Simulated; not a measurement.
# Zr2TiO6: properties of a relaxed candidate, part 2 of 3

The task, for Zr2TiO6: compute bands, density of states and charges, tighten the relaxation and compute its phonons.

DFT PBE, scalar-relativistic, plane waves, PAW.

### Step 5. Relaxing to 0.001 eV/Å, on the response runs' mesh and smearing

Contents of input.yaml:

```yaml
crystal:
  lattice:
    - [7.461381492, -1.6200463354, 0.0]
    - [7.461381492, 1.6200463354, 0.0]
    - [-0.2320768966, 0.0, 4.908041742]
  atoms:
    - { symbol: Zr, position: [0.3390190666, 0.3530768795, 0.4931762218] }
    - { symbol: Zr, position: [0.6469231205, 0.6609809334, 0.5068237782] }
    - { symbol: Ti, position: [0.0877759151, 0.9122240849, 0.0] }
    - { symbol: O, position: [0.4219233668, 0.4576561813, 0.1869340918] }
    - { symbol: O, position: [0.7687763792, 0.787804093, 0.3102598087] }
    - { symbol: O, position: [0.0836823027, 0.1027136814, 0.2854703657] }
    - { symbol: O, position: [0.8972863186, 0.9163176973, 0.7145296343] }
    - { symbol: O, position: [0.212195907, 0.2312236208, 0.6897401913] }
    - { symbol: O, position: [0.5423438187, 0.5780766332, 0.8130659082] }
basis:
  ecutwfc: 420
kpoints:
  mp_grid: { grid: [8, 8, 6] }
hamiltonian:
  xc: pbe
scf:
  occupations: { method: fixed }
output:
  forces: true
  stress: true
  eigenvalues: true
relax:
  adjacent_minimum: "off"
  f_tol: 0.001
  max_steps: 60
  cell: { stress_tol: 0.01 }
```

Started as:

```console
$ dft run input.yaml --threads 4 --pin off --max-ram 8192MiB --backend cpu --events-out ev --progress --plain --runs-dir out
```

The program printed:

```text
Warning: RAYON_NUM_THREADS=4 ignored (pool sized by the plan → 4); use --threads N
basis.fft_grid_basis auto: the FFT boxes are laid along the combinations [[1, -1, 0], [0, 1, 0], [0, 0, 1]] of the cell's own vectors, 3.240, 7.635 and 4.914 Å long. The dense box has 24×54×36 points. Along the cell's own vectors, as sized, it would have 54×54×36, 2.25 times as many. Of the 2 symmetry operations that the crystal satisfies within crystal.symmetry.tolerance (time reversal apart; of a slab, those that keep its plane) the dense box along the cell's own vectors carries 2, and the one as laid loses 1 of those. basis.fft_grid_basis: typed keeps the cell's own vectors: state it where this run's energies or levels are differenced outside the engine with another run's, or held beside a run that keeps those vectors.
[... 10 set-up lines as earlier in the session ...]
Crystal: 9 atoms, lattice volume = 118.655 Å³
Basis set: ecut = 420 eV, 2347 PW (Γ), FFT grids on a1−a2, a2, a3, exchange–correlation on 48×108×72 points (8 copies of the dense FFT grid, shifted against one another)
Bands: 45, of which v1, the nominal top of the filled ones, is band 36 counted from 1 (35 counted from 0)
[... 2 set-up lines as earlier in the session ...]
k-points: 114 of 384 (time reversal used)
[... 10 set-up lines as earlier in the session ...]
SCF iter   1: F=—  HF=-14285.932016 eV  |F-HF|=—  |Δ(HF+E_count)|=         —  Δρ=2.59e-3  dr2=4.75e-3  ethr=1.77e-3  ⟨swp⟩=3.1  Hψ=17449  notcnv=0  defer=779
preconditioner: auto → Resta (q_TF=auto, 2.510 Å⁻¹)  ε∞=4.4  [insulator: Δε(μ)=3.229 eV  Ē_g=14.253 eV  n_scr=30 (ndim 8)  ℏωp=26.4 eV  f_vac=0.088  ε∞_Penn≈4.4]
SCF iter   2: F=—  HF=-14285.932511 eV  |F-HF|=—  |Δ(HF+E_count)|=   4.95e-4  Δρ=1.35e-3  dr2=8.88e-4  ethr=6.60e-6  ⟨swp⟩=2.1  Hψ=10234  notcnv=0  defer=798
SCF iter   3: F=—  HF=-14285.933102 eV  |F-HF|=—  |Δ(HF+E_count)|=   5.92e-4  Δρ=6.39e-4  dr2=3.09e-4  ethr=1.23e-6  ⟨swp⟩=2.0  Hψ=7080  notcnv=0  defer=798
SCF iter   4: F=—  HF=-14285.933298 eV  |F-HF|=—  |Δ(HF+E_count)|=   1.95e-4  Δρ=3.26e-4  dr2=1.14e-4  ethr=4.29e-7  ⟨swp⟩=2.0  Hψ=7646  notcnv=0  defer=797
SCF iter   5: F=—  HF=-14285.933295 eV  |F-HF|=—  |Δ(HF+E_count)|=   2.70e-6  Δρ=8.93e-5  dr2=8.46e-6  ethr=1.58e-7  ⟨swp⟩=2.0  Hψ=7279  notcnv=0  defer=334
SCF iter   6: F=—  HF=-14285.933245 eV  |F-HF|=—  |Δ(HF+E_count)|=   4.96e-5  Δρ=4.49e-5  dr2=2.41e-6  ethr=1.18e-8  ⟨swp⟩=2.0  Hψ=7045  notcnv=0  defer=329
SCF iter   7: F=—  HF=-14285.933247 eV  |F-HF|=—  |Δ(HF+E_count)|=   1.10e-6  Δρ=1.10e-5  dr2=1.42e-7  ethr=3.35e-9  ⟨swp⟩=2.0  Hψ=6932  notcnv=0  defer=329
SCF iter   8: F=-14285.933247 eV  HF=-14285.933247 eV  |F-HF|=1.81e-8  |Δ(HF+E_count)|=   1.68e-7  Δρ=6.20e-6  dr2=3.87e-8  ethr=1.39e-10  ⟨swp⟩=11.2  Hψ=22262  notcnv=0
SCF 1 converged in 8 iterations: F = -14285.933247 eV  dr2 = 3.87e-8
relax step   1: F+E_penalty+E_count = -14285.93324674 eV  Δ(F+E_penalty+E_count) = +0.000e0 eV  max|allowed force component| = 5.091e-3 eV/Å  Δτ_max = 0.0000 Å  P = -0.004 GPa  Ω = 118.655 Å³  (8 SCF iters, dr2 threshold 1.00e-7 eV, accepted)
Crystal: 9 atoms, lattice volume = 118.643 Å³
Initial density: handed on by an earlier stage of this run
Initial wavefunctions: those handed on with the density
iter 1 solved again at ethr=4.04e-9 eV; its pass at ethr=3.10e-3 eV (dr2=2.91e-6 eV) is discarded
SCF iter   1: F=—  HF=-14285.933350 eV  |F-HF|=—  |Δ(HF+E_count)|=         —  Δρ=5.88e-5  dr2=3.12e-6  ethr=4.04e-9  ⟨swp⟩=2.9  Hψ=18789  notcnv=0  defer=328
preconditioner: auto → Resta (q_TF=auto, 2.510 Å⁻¹)  ε∞=4.4  [insulator: Δε(μ)=3.236 eV  Ē_g=14.255 eV  n_scr=30 (ndim 8)  ℏωp=26.4 eV  f_vac=0.090  ε∞_Penn≈4.4]
SCF iter   2: F=—  HF=-14285.933297 eV  |F-HF|=—  |Δ(HF+E_count)|=   5.36e-5  Δρ=2.88e-5  dr2=6.01e-7  ethr=4.04e-9  ⟨swp⟩=2.0  Hψ=6780  notcnv=0  defer=328
SCF iter   3: F=—  HF=-14285.933297 eV  |F-HF|=—  |Δ(HF+E_count)|=   2.11e-8  Δρ=1.59e-5  dr2=2.61e-7  ethr=8.34e-10  ⟨swp⟩=2.3  Hψ=8222  notcnv=0  defer=328
SCF iter   4: F=—  HF=-14285.933297 eV  |F-HF|=—  |Δ(HF+E_count)|=   1.38e-8  Δρ=5.23e-6  dr2=3.25e-8  ethr=3.62e-10  ⟨swp⟩=2.0  Hψ=6845  notcnv=0  defer=328
SCF iter   5: F=—  HF=-14285.933297 eV  |F-HF|=—  |Δ(HF+E_count)|=   4.85e-9  Δρ=2.58e-6  dr2=8.49e-9  ethr=4.51e-11  ⟨swp⟩=2.0  Hψ=7282  notcnv=0  defer=328
SCF iter   6: F=-14285.933297 eV  HF=-14285.933297 eV  |F-HF|=4.22e-10  |Δ(HF+E_count)|=   1.71e-9  Δρ=8.97e-7  dr2=1.06e-9  ethr=6.52e-12  ⟨swp⟩=8.5  Hψ=24001  notcnv=0
SCF 2 converged in 6 iterations: F = -14285.933297 eV  dr2 = 1.06e-9
relax step   2: F+E_penalty+E_count = -14285.93329651 eV  Δ(F+E_penalty+E_count) = -4.978e-5 eV  max|allowed force component| = 3.742e-3 eV/Å  Δτ_max = 0.0004 Å  P = +0.007 GPa  Ω = 118.643 Å³  energy of the carried Pulay correction = +4.301e-5 eV  (6 SCF iters, dr2 threshold 4.69e-9 eV, accepted)
Crystal: 9 atoms, lattice volume = 118.645 Å³
iter 1 solved again at ethr=9.08e-10 eV; its pass at ethr=3.10e-3 eV (dr2=6.54e-7 eV) is discarded
SCF iter   1: F=—  HF=-14285.933346 eV  |F-HF|=—  |Δ(HF+E_count)|=         —  Δρ=2.36e-5  dr2=6.49e-7  ethr=9.08e-10  ⟨swp⟩=2.0  Hψ=18528  notcnv=0
preconditioner: auto → Resta (q_TF=auto, 2.510 Å⁻¹)  ε∞=4.4  [insulator: Δε(μ)=3.235 eV  Ē_g=14.254 eV  n_scr=30 (ndim 8)  ℏωp=26.4 eV  f_vac=0.090  ε∞_Penn≈4.4]
SCF iter   2: F=—  HF=-14285.933293 eV  |F-HF|=—  |Δ(HF+E_count)|=   5.29e-5  Δρ=1.22e-5  dr2=1.27e-7  ethr=9.01e-10  ⟨swp⟩=2.0  Hψ=6743  notcnv=0
SCF iter   3: F=—  HF=-14285.933293 eV  |F-HF|=—  |Δ(HF+E_count)|=   1.05e-8  Δρ=6.70e-6  dr2=5.06e-8  ethr=1.76e-10  ⟨swp⟩=2.0  Hψ=7137  notcnv=0
SCF iter   4: F=—  HF=-14285.933293 eV  |F-HF|=—  |Δ(HF+E_count)|=   4.26e-9  Δρ=2.80e-6  dr2=9.06e-9  ethr=7.02e-11  ⟨swp⟩=2.0  Hψ=6966  notcnv=0
SCF iter   5: F=-14285.933293 eV  HF=-14285.933293 eV  |F-HF|=9.09e-12  |Δ(HF+E_count)|=  6.49e-10  Δρ=8.90e-7  dr2=7.78e-10  ethr=1.22e-12  ⟨swp⟩=6.4  Hψ=26242  notcnv=0
SCF 3 converged in 5 iterations: F = -14285.933293 eV  dr2 = 7.78e-10
relax step   3: F+E_penalty+E_count = -14285.93329347 eV  Δ(F+E_penalty+E_count) = +3.042e-6 eV  max|allowed force component| = 2.780e-3 eV/Å  Δτ_max = 0.0002 Å  P = +0.002 GPa  Ω = 118.645 Å³  energy of the carried Pulay correction = +3.680e-5 eV  (5 SCF iters, dr2 threshold 8.75e-10 eV, accepted)
Crystal: 9 atoms, lattice volume = 118.623 Å³
iter 1 solved again at ethr=9.30e-9 eV; its pass at ethr=3.10e-3 eV (dr2=6.70e-6 eV) is discarded
SCF iter   1: F=—  HF=-14285.933430 eV  |F-HF|=—  |Δ(HF+E_count)|=         —  Δρ=1.01e-4  dr2=7.17e-6  ethr=9.30e-9  ⟨swp⟩=2.0  Hψ=18533  notcnv=0  defer=321
preconditioner: auto → Resta (q_TF=auto, 2.510 Å⁻¹)  ε∞=4.4  [insulator: Δε(μ)=3.234 eV  Ē_g=14.255 eV  n_scr=30 (ndim 8)  ℏωp=26.4 eV  f_vac=0.090  ε∞_Penn≈4.4]
SCF iter   2: F=—  HF=-14285.933377 eV  |F-HF|=—  |Δ(HF+E_count)|=   5.37e-5  Δρ=5.30e-5  dr2=1.88e-6  ethr=9.30e-9  ⟨swp⟩=2.0  Hψ=8536  notcnv=0  defer=321
SCF iter   3: F=—  HF=-14285.933377 eV  |F-HF|=—  |Δ(HF+E_count)|=   1.19e-7  Δρ=2.99e-5  dr2=5.22e-7  ethr=2.61e-9  ⟨swp⟩=2.0  Hψ=6575  notcnv=0  defer=321
SCF iter   4: F=—  HF=-14285.933377 eV  |F-HF|=—  |Δ(HF+E_count)|=   2.24e-8  Δρ=1.34e-5  dr2=1.34e-7  ethr=7.25e-10  ⟨swp⟩=2.0  Hψ=6963  notcnv=0  defer=321
SCF iter   5: F=—  HF=-14285.933377 eV  |F-HF|=—  |Δ(HF+E_count)|=   1.56e-9  Δρ=2.86e-6  dr2=9.45e-9  ethr=1.85e-10  ⟨swp⟩=2.0  Hψ=7074  notcnv=0  defer=321
SCF iter   6: F=—  HF=-14285.933377 eV  |F-HF|=—  |Δ(HF+E_count)|=   4.44e-9  Δρ=1.20e-6  dr2=1.98e-9  ethr=1.31e-11  ⟨swp⟩=2.0  Hψ=8490  notcnv=0  defer=321
SCF iter   7: F=-14285.933377 eV  HF=-14285.933377 eV  |F-HF|=1.84e-10  |Δ(HF+E_count)|=   1.26e-9  Δρ=3.50e-7  dr2=1.66e-10  ethr=1.00e-12  ⟨swp⟩=9.1  Hψ=24716  notcnv=0
SCF 4 converged in 7 iterations: F = -14285.933377 eV  dr2 = 1.66e-10
relax step   4: F+E_penalty+E_count = -14285.93337666 eV  Δ(F+E_penalty+E_count) = -8.319e-5 eV  max|allowed force component| = 3.735e-3 eV/Å  Δτ_max = 0.0010 Å  P = +0.016 GPa  Ω = 118.623 Å³  energy of the carried Pulay correction = +1.201e-4 eV  (7 SCF iters, dr2 threshold 4.83e-10 eV, rejected (line search))
Crystal: 9 atoms, lattice volume = 118.642 Å³
iter 1 solved again at ethr=2.93e-9 eV; its pass at ethr=3.10e-3 eV (dr2=2.11e-6 eV) is discarded
SCF iter   1: F=—  HF=-14285.933359 eV  |F-HF|=—  |Δ(HF+E_count)|=         —  Δρ=5.72e-5  dr2=2.12e-6  ethr=2.93e-9  ⟨swp⟩=2.0  Hψ=18529  notcnv=0  defer=178
preconditioner: auto → Resta (q_TF=auto, 2.510 Å⁻¹)  ε∞=4.4  [insulator: Δε(μ)=3.233 eV  Ē_g=14.254 eV  n_scr=30 (ndim 8)  ℏωp=26.4 eV  f_vac=0.090  ε∞_Penn≈4.4]
SCF iter   2: F=—  HF=-14285.933306 eV  |F-HF|=—  |Δ(HF+E_count)|=   5.30e-5  Δρ=2.89e-5  dr2=5.92e-7  ethr=2.93e-9  ⟨swp⟩=2.0  Hψ=7424  notcnv=0  defer=178
SCF iter   3: F=—  HF=-14285.933306 eV  |F-HF|=—  |Δ(HF+E_count)|=   4.15e-8  Δρ=1.61e-5  dr2=1.54e-7  ethr=8.23e-10  ⟨swp⟩=2.0  Hψ=6628  notcnv=0  defer=178
SCF iter   4: F=—  HF=-14285.933306 eV  |F-HF|=—  |Δ(HF+E_count)|=   1.55e-8  Δρ=9.63e-6  dr2=7.54e-8  ethr=2.15e-10  ⟨swp⟩=2.0  Hψ=6895  notcnv=0  defer=178
SCF iter   5: F=—  HF=-14285.933306 eV  |F-HF|=—  |Δ(HF+E_count)|=   5.00e-9  Δρ=2.09e-6  dr2=5.18e-9  ethr=1.05e-10  ⟨swp⟩=2.0  Hψ=6819  notcnv=0  defer=178
SCF iter   6: F=—  HF=-14285.933306 eV  |F-HF|=—  |Δ(HF+E_count)|=   2.55e-9  Δρ=4.87e-7  dr2=4.16e-10  ethr=7.19e-12  ⟨swp⟩=2.0  Hψ=7019  notcnv=0  defer=178
SCF iter   7: F=—  HF=-14285.933306 eV  |F-HF|=—  |Δ(HF+E_count)|=  3.04e-10  Δρ=2.43e-7  dr2=7.21e-11  ethr=1.00e-12  ⟨swp⟩=2.0  Hψ=7067  notcnv=0  defer=178
SCF iter   8: F=—  HF=-14285.933306 eV  |F-HF|=—  |Δ(HF+E_count)|=  2.18e-11  Δρ=8.89e-8  dr2=9.40e-12  ethr=1.00e-12  ⟨swp⟩=1.0  Hψ=4802  notcnv=0  defer=178
SCF iter   9: F=-14285.933306 eV  HF=-14285.933306 eV  |F-HF|=3.64e-12  |Δ(HF+E_count)|=  1.82e-12  Δρ=3.59e-8  dr2=1.50e-12  ethr=1.00e-12  ⟨swp⟩=9.6  Hψ=27873  notcnv=0
SCF 5 converged in 9 iterations: F = -14285.933306 eV  dr2 = 1.50e-12
relax step   5: F+E_penalty+E_count = -14285.93330610 eV  Δ(F+E_penalty+E_count) = -1.263e-5 eV  max|allowed force component| = 1.104e-3 eV/Å  Δτ_max = 0.0005 Å  P = -0.002 GPa  Ω = 118.642 Å³  energy of the carried Pulay correction = +4.728e-5 eV  (9 SCF iters, accepted)
Crystal: 9 atoms, lattice volume = 118.644 Å³
iter 1 solved again at ethr=2.79e-9 eV; its pass at ethr=3.10e-3 eV (dr2=2.01e-6 eV) is discarded
SCF iter   1: F=—  HF=-14285.933354 eV  |F-HF|=—  |Δ(HF+E_count)|=         —  Δρ=5.35e-5  dr2=2.13e-6  ethr=2.79e-9  ⟨swp⟩=2.0  Hψ=18530  notcnv=0  defer=16
preconditioner: auto → Resta (q_TF=auto, 2.510 Å⁻¹)  ε∞=4.4  [insulator: Δε(μ)=3.234 eV  Ē_g=14.254 eV  n_scr=30 (ndim 8)  ℏωp=26.4 eV  f_vac=0.090  ε∞_Penn≈4.4]
SCF iter   2: F=—  HF=-14285.933300 eV  |F-HF|=—  |Δ(HF+E_count)|=   5.33e-5  Δρ=2.78e-5  dr2=4.84e-7  ethr=2.79e-9  ⟨swp⟩=2.0  Hψ=7806  notcnv=0  defer=16
SCF iter   3: F=—  HF=-14285.933300 eV  |F-HF|=—  |Δ(HF+E_count)|=   1.08e-8  Δρ=1.55e-5  dr2=2.56e-7  ethr=6.73e-10  ⟨swp⟩=2.0  Hψ=7892  notcnv=0  defer=16
SCF iter   4: F=—  HF=-14285.933300 eV  |F-HF|=—  |Δ(HF+E_count)|=   2.23e-8  Δρ=4.03e-6  dr2=1.84e-8  ethr=3.56e-10  ⟨swp⟩=2.0  Hψ=6864  notcnv=0  defer=16
SCF iter   5: F=—  HF=-14285.933300 eV  |F-HF|=—  |Δ(HF+E_count)|=   1.69e-9  Δρ=2.17e-6  dr2=5.19e-9  ethr=2.55e-11  ⟨swp⟩=2.0  Hψ=7198  notcnv=0  defer=16
SCF iter   6: F=—  HF=-14285.933300 eV  |F-HF|=—  |Δ(HF+E_count)|=  4.37e-10  Δρ=5.58e-7  dr2=2.96e-10  ethr=7.20e-12  ⟨swp⟩=2.0  Hψ=6774  notcnv=0  defer=16
SCF iter   7: F=-14285.933300 eV  HF=-14285.933300 eV  |F-HF|=3.64e-12  |Δ(HF+E_count)|=  2.76e-10  Δρ=1.90e-7  dr2=4.74e-11  ethr=1.00e-12  ⟨swp⟩=8.1  Hψ=24904  notcnv=0
SCF 6 converged in 7 iterations: F = -14285.933300 eV  dr2 = 4.74e-11
relax step   6: F+E_penalty+E_count = -14285.93330032 eV  Δ(F+E_penalty+E_count) = +5.787e-6 eV  max|allowed force component| = 6.348e-4 eV/Å  Δτ_max = 0.0004 Å  P = -0.003 GPa  Ω = 118.644 Å³  energy of the carried Pulay correction = +4.096e-5 eV  (7 SCF iters, dr2 threshold 7.61e-11 eV, accepted)
Initial wavefunctions: pseudopotential atomic-orbital guess (no wavefunctions were taken with the density)
iter 1 solved again at ethr=8.30e-9 eV; its pass at ethr=3.10e-3 eV (dr2=5.98e-6 eV) is discarded
SCF iter   1: F=—  HF=-14285.933305 eV  |F-HF|=—  |Δ(HF+E_count)|=         —  Δρ=3.44e-6  dr2=1.72e-9  ethr=8.30e-9  ⟨swp⟩=4.0  Hψ=33780  notcnv=0  defer=798
preconditioner: auto → Resta (q_TF=auto, 2.510 Å⁻¹)  ε∞=4.4  [insulator: Δε(μ)=3.234 eV  Ē_g=14.257 eV  n_scr=30 (ndim 8)  ℏωp=26.4 eV  f_vac=0.090  ε∞_Penn≈4.4]
SCF iter   2: F=—  HF=-14285.933252 eV  |F-HF|=—  |Δ(HF+E_count)|=   5.30e-5  Δρ=1.85e-6  dr2=6.94e-10  ethr=2.38e-12  ⟨swp⟩=3.0  Hψ=12685  notcnv=0  defer=798
SCF iter   3: F=—  HF=-14285.933252 eV  |F-HF|=—  |Δ(HF+E_count)|=   2.00e-9  Δρ=8.49e-7  dr2=3.43e-10  ethr=1.00e-12  ⟨swp⟩=2.0  Hψ=7475  notcnv=0  defer=798
SCF iter   4: F=—  HF=-14285.933252 eV  |F-HF|=—  |Δ(HF+E_count)|=  3.44e-10  Δρ=1.28e-7  dr2=1.16e-11  ethr=1.00e-12  ⟨swp⟩=2.3  Hψ=6852  notcnv=0  defer=798
SCF iter   5: F=-14285.933252 eV  HF=-14285.933252 eV  |F-HF|=3.64e-12  |Δ(HF+E_count)|=  1.09e-11  Δρ=5.37e-8  dr2=1.97e-12  ethr=1.00e-12  ⟨swp⟩=12.3  Hψ=27135  notcnv=0
SCF 7 converged in 5 iterations: F = -14285.933252 eV  dr2 = 1.97e-12
relax step   7: F+E_penalty+E_count = -14285.93325215 eV  Δ(F+E_penalty+E_count) = +4.817e-5 eV  max|allowed force component| = 6.382e-4 eV/Å  Δτ_max = 0.0000 Å  P = -0.003 GPa  Ω = 118.644 Å³  stress off target by 8.83e-3 GPa  SCF on the basis re-selected at this cell (its energy is not comparable with the rows above)  (5 SCF iters)
basis re-selected at this cell: Δ(F+E_penalty+E_count) = +4.817e-5 eV, ΔP = -0.001 GPa vs the last step (what re-selecting the basis moved, of the pressure what is left beyond the Pulay correction that the steps carried, after the strain that the cell walked since its last selection, with what the two solves' SCF thresholds leave and, on support functions, any second-order correction that the steps lacked; it is no measure of the basis error at this ecutwfc). This SCF's stress stands 8.83e-3 GPa from its target on what of the cell is left free (relax.cell.stress_tol is 1.00e-2 GPa) and its largest allowed force component is 6.38e-4 eV/Å (relax.f_tol is 1.00e-3 eV/Å): within both
SCF converged after 5 iterations
Free energy (F): -14285.933252 eV
Harris-Foulkes:  -14285.933252 eV  (|F-HF|=3.64e-12)
Internal energy: -14285.933252 eV  (E = F + TS)
E sigma→0 (E₀):  -14285.933252 eV
Fermi energy:    7.407143 eV
--- Per-component energies (eV) ---
  E_band       = -543.101573
  E_kinetic    = 1992.345713
  E_local      = -5058.498210  (includes V_loc(G=0)·N_el)
  E_nonlocal   = 441.327020
  E_hartree    = 1846.546815
  E_xc         = -867.578884
  E_vxc        = -1073.709386  (∫ρ·V_xc dr)
  E_paw        = -7898.438018  (= ΣΔE_a)
  E_vpaw       = -537.675254  (= ΣTr[D̂ρ^β])
  E_aug_tail   = 0.014936  (compensation charges beyond the density's cutoff)
  E_ewald      = -4741.652623
  E_smearing   = -0.000000  (= −TS)
  E_closure    = 0.000000  (closes the sum)
  Σ components = -14285.933252   (vs F -14285.933252, Δ=0.00e0)
--- Forces (eV/Å), atoms counted from 1 ---
  atom   1  Zr     0.00056986     0.00017551     0.00024980
  atom   2  Zr    -0.00056986     0.00017551    -0.00024980
  atom   3  Ti     0.00000000    -0.00030134     0.00000000
  atom   4  O     -0.00051815     0.00014029     0.00033032
  atom   5  O     -0.00009155    -0.00007069    -0.00030096
  atom   6  O      0.00063819    -0.00009427     0.00036059
  atom   7  O     -0.00063819    -0.00009427    -0.00036059
  atom   8  O      0.00009155    -0.00007069     0.00030096
  atom   9  O      0.00051815     0.00014029    -0.00033032
  max |Σ_I F_I| component: 3.38e-7 eV/Å
--- Stress (GPa, compression-positive) ---
       -0.005554       0.000000       0.002599
        0.000000      -0.008829       0.000000
        0.002599       0.000000       0.004664
  P = ⅓ Tr σ = -0.0032 GPa (-0.032 kbar)
--- Band table (eV; the first three rows and the last of 114) ---
  k-point 0: bands = ["-48.8666", "-40.0649", "-40.0195", "-25.1878", "-25.1084", "-25.0728", "-18.6099", "-18.3138", "-18.1754", "-18.0288", "-17.9208", "-17.8340", "-9.6309", "-8.9922", "-8.7212", "-8.5123", "-8.1669", "-7.9688", "3.1164", "3.3395", "3.5275", "3.6909", "3.9007", "4.1808", "4.4069", "4.9211", "5.1855", "5.6223", "5.7100", "5.7717", "6.0229", "6.5513", "6.7195", "6.8803", "7.1201", "7.3748", "10.7324", "10.8685", "11.0898", "11.5813", "11.9301", "12.0646", "12.8941", "12.9423", "13.0453"]
  k-point 1: bands = ["-48.8666", "-40.0648", "-40.0194", "-25.1879", "-25.1084", "-25.0729", "-18.6086", "-18.3169", "-18.1763", "-18.0291", "-17.9208", "-17.8340", "-9.5806", "-9.0330", "-8.7376", "-8.4990", "-8.1526", "-7.9877", "3.1148", "3.3499", "3.4958", "3.7447", "3.9159", "4.2202", "4.3965", "4.9014", "5.2933", "5.6407", "5.7102", "5.8740", "6.0716", "6.4462", "6.5636", "6.8617", "7.0466", "7.2459", "10.7290", "10.8622", "11.1501", "11.5521", "11.9508", "12.1105", "12.8490", "12.9743", "13.1413"]
  k-point 2: bands = ["-48.8666", "-40.0648", "-40.0194", "-25.1882", "-25.1084", "-25.0732", "-18.6059", "-18.3232", "-18.1781", "-18.0298", "-17.9207", "-17.8339", "-9.4548", "-9.1275", "-8.7679", "-8.4768", "-8.1754", "-7.9846", "3.0477", "3.3170", "3.4854", "3.9259", "4.0752", "4.2980", "4.3632", "4.9314", "5.4378", "5.5417", "5.6519", "5.9621", "6.1312", "6.3580", "6.5170", "6.7698", "6.8655", "6.9405", "10.6956", "10.8295", "11.3422", "11.5525", "11.9873", "12.2068", "12.7045", "12.9388", "13.4119"]
  k-point 113: bands = ["-48.8665", "-40.0646", "-40.0195", "-25.1884", "-25.1083", "-25.0734", "-18.5993", "-18.3195", "-18.1857", "-18.0371", "-17.9209", "-17.8336", "-9.2676", "-9.1139", "-8.9973", "-8.5547", "-8.0276", "-8.0209", "2.9348", "3.4064", "3.6055", "3.8766", "4.1420", "4.3802", "4.4599", "5.1405", "5.1701", "5.5057", "5.6108", "5.6446", "6.0755", "6.1557", "6.6621", "6.7564", "6.9030", "7.1379", "10.7783", "10.7935", "11.3183", "11.4716", "11.9888", "12.1548", "12.9801", "13.0650", "13.3548"]
--- Relaxed structure (6 steps of the walk, 5 accepted, 1 SCFs on fresh bases) ---
  F+E_penalty+E_count = -14285.93325215 eV   max|allowed force component| = 6.382e-4 eV/Å   (the final SCF, on the basis selected at the relaxed cell)
  cell:  # Å, volume = 118.6437 Å³
    - [7.4627393239346995, -1.6196903576553592, 0.0018316160530514214]
    - [7.4627393239346995, 1.6196903576553592, 0.0018316160530514214]
    - [-0.23091430671882515, 0.0, 4.907717252332017]
  atoms:
    - { symbol: Zr, position: [0.33900125921264096, 0.35308570077503293, 0.49338813934926945] }
    - { symbol: Zr, position: [0.646914299224967, 0.660998740787359, 0.5066118606507305] }
    - { symbol: Ti, position: [0.08760267633150899, 0.912397323668491, 0.0] }
    - { symbol: O, position: [0.4220800146833979, 0.4575855083961145, 0.1870366604913012] }
    - { symbol: O, position: [0.7688496156981274, 0.7878427946822858, 0.310255339629534] }
    - { symbol: O, position: [0.08367747172515448, 0.10277083859739618, 0.2853890228504498] }
    - { symbol: O, position: [0.8972291614026039, 0.9163225282748456, 0.7146109771495502] }
    - { symbol: O, position: [0.21215720531771415, 0.23115038430187274, 0.6897446603704659] }
    - { symbol: O, position: [0.5424144916038856, 0.5779199853166022, 0.8129633395086988] }
```

Run time: 1.8 min. Hardware: 4 threads of Arm Neoverse V2, shared host; peak memory 0.76 GiB.

The steps of the relaxation:

```
step  energy from step 1 (eV/cell)  largest force component (eV/Å)  pressure (GPa)  volume (Å³)
   1                        0.0000                          0.0051            0.00       118.65
   2                        0.0000                          0.0037            0.01       118.64
   3                        0.0000                          0.0028            0.00       118.64
   4                       -0.0001                          0.0037            0.02       118.62
   5                       -0.0001                          0.0011            0.00       118.64
   6                       -0.0001                          0.0006            0.00       118.64
   7                        0.0000                          0.0006            0.00       118.64
```

Step 1 is the start. Step 7 repeats the geometry before it on a plane-wave basis chosen anew for that cell, so its energy need not be comparable with the rows above. Step 4 was tried and not accepted.

Lengths and angles in the start's conventional setting:

|  | before | after | change |
| --- | --- | --- | --- |
| a (Å) | 14.923 | 14.925 | 0.0 % |
| b (Å) | 3.240 | 3.239 | 0.0 % |
| c (Å) | 4.914 | 4.913 | 0.0 % |
| β (°) | 92.71 | 92.68 | 0.0 % |
| volume (Å³/atom) | 13.18 | 13.18 | 0.0 % |
| shortest distance (Å) | 1.833 | 1.834 | 0.0 % |
| space group (0.01 Å) | C2 | C2 | same |

Forces and stress were held to the start's 2 operations: a distortion of lower symmetry was not tested.

(Continued in part 3 of 3.)
